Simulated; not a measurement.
Here is a calculation.

File input.yaml:

```yaml
crystal:
  lattice:
    - [4.0073, 0.0, 0.0]
    - [0.0, 4.0073, 0.0]
    - [0.0, 0.0, 8.0146]
  atoms:
    - { symbol: Ba, position: [0.57741183, 0.59500232, 0.23992172] }
    - { symbol: Ba, position: [0.51332394, 0.4560751, 0.76364779] }
    - { symbol: Ti, position: [0.03541446, 0.99821346, 0.01323765] }
    - { symbol: Ti, position: [0.94998822, 0.97116865, 0.51852723] }
    - { symbol: O, position: [0.56907321, 0.92562621, 0.97977337] }
    - { symbol: O, position: [0.42932898, 0.96655177, 0.50052582] }
    - { symbol: O, position: [0.96890201, 0.59557335, 0.98414811] }
    - { symbol: O, position: [0.95413175, 0.46285961, 0.52367077] }
    - { symbol: O, position: [0.96184641, 0.01024514, 0.22399392] }
    - { symbol: O, position: [0.04057919, 0.0186844, 0.75255361] }
hamiltonian:
  xc: lda
  pseudopotentials: { kind: paw }
  hubbard: { sites: [{ species: Ti, l: d, u_eff: 1.0 }] }
kpoints:
  mp_grid: { grid: [7, 7, 4] }
  band_path:
    path:
      - [[0.0, 0.0, 0.0], [0.0, 0.5, 0.0], [0.5, 0.5, 0.0], [0.0, 0.0, 0.0], [0.0, 0.0, 0.5], [0.0, 0.5, 0.5], [0.5, 0.5, 0.5], [0.0, 0.0, 0.5]]
      - [[0.0, 0.5, 0.0], [0.0, 0.5, 0.5]]
      - [[0.5, 0.5, 0.0], [0.5, 0.5, 0.5]]
    npoints: 10
scf:
  occupations: { method: fermi_dirac, width: 0.05 }
  n_extra_bands: 25
output:
  forces: true
  stress: true
  eigenvalues: true
  fatbands: true
```

Potentials or basis: built-in PAW.

Command:

```bash
$ dft run input.yaml --threads 4 --pin off --max-ram 11264MiB --backend cpu --events-out ev --progress --plain --runs-dir out
```

Q: Estimate the band gap on the k mesh.

A: 1.51 eV, direct.

Q: Predict the band gap along the path.

A: 1.49 eV, indirect (least direct gap 1.51 eV).

Q: Estimate the largest force.

A: 7.358 eV/Å.

Forces in eV/Å, atoms in the order of the input:
```
Ba  -2.527 -3.045  0.775
Ba  -0.635  0.546 -0.637
Ti   1.027  2.212 -4.307
Ti   2.170  0.979  2.506
O   -4.149  3.811  0.381
O    1.473 -0.073 -0.534
O    2.826 -6.767  0.613
O   -0.449  0.949 -1.296
O    1.502  1.663  4.141
O   -1.239 -0.276 -1.641
```

Caveat: spin-orbit coupling is left out, which moves the levels of the heavy elements; the PAW data sets come from PBE, with cores solved anew for the run's functional, which leaves a small shift of forces and pressure; forces of over 1 eV/Å show positions far from the minimum, so gaps and moduli don't describe the material at rest.

Time and hardware: the LDA+U band structure behind this (10 atoms in its input) took 69 s (wall time) on 4 threads of Arm Neoverse V1, with a peak memory of 1.2 GiB. The host was shared, so the time is rough. The program was a development build.
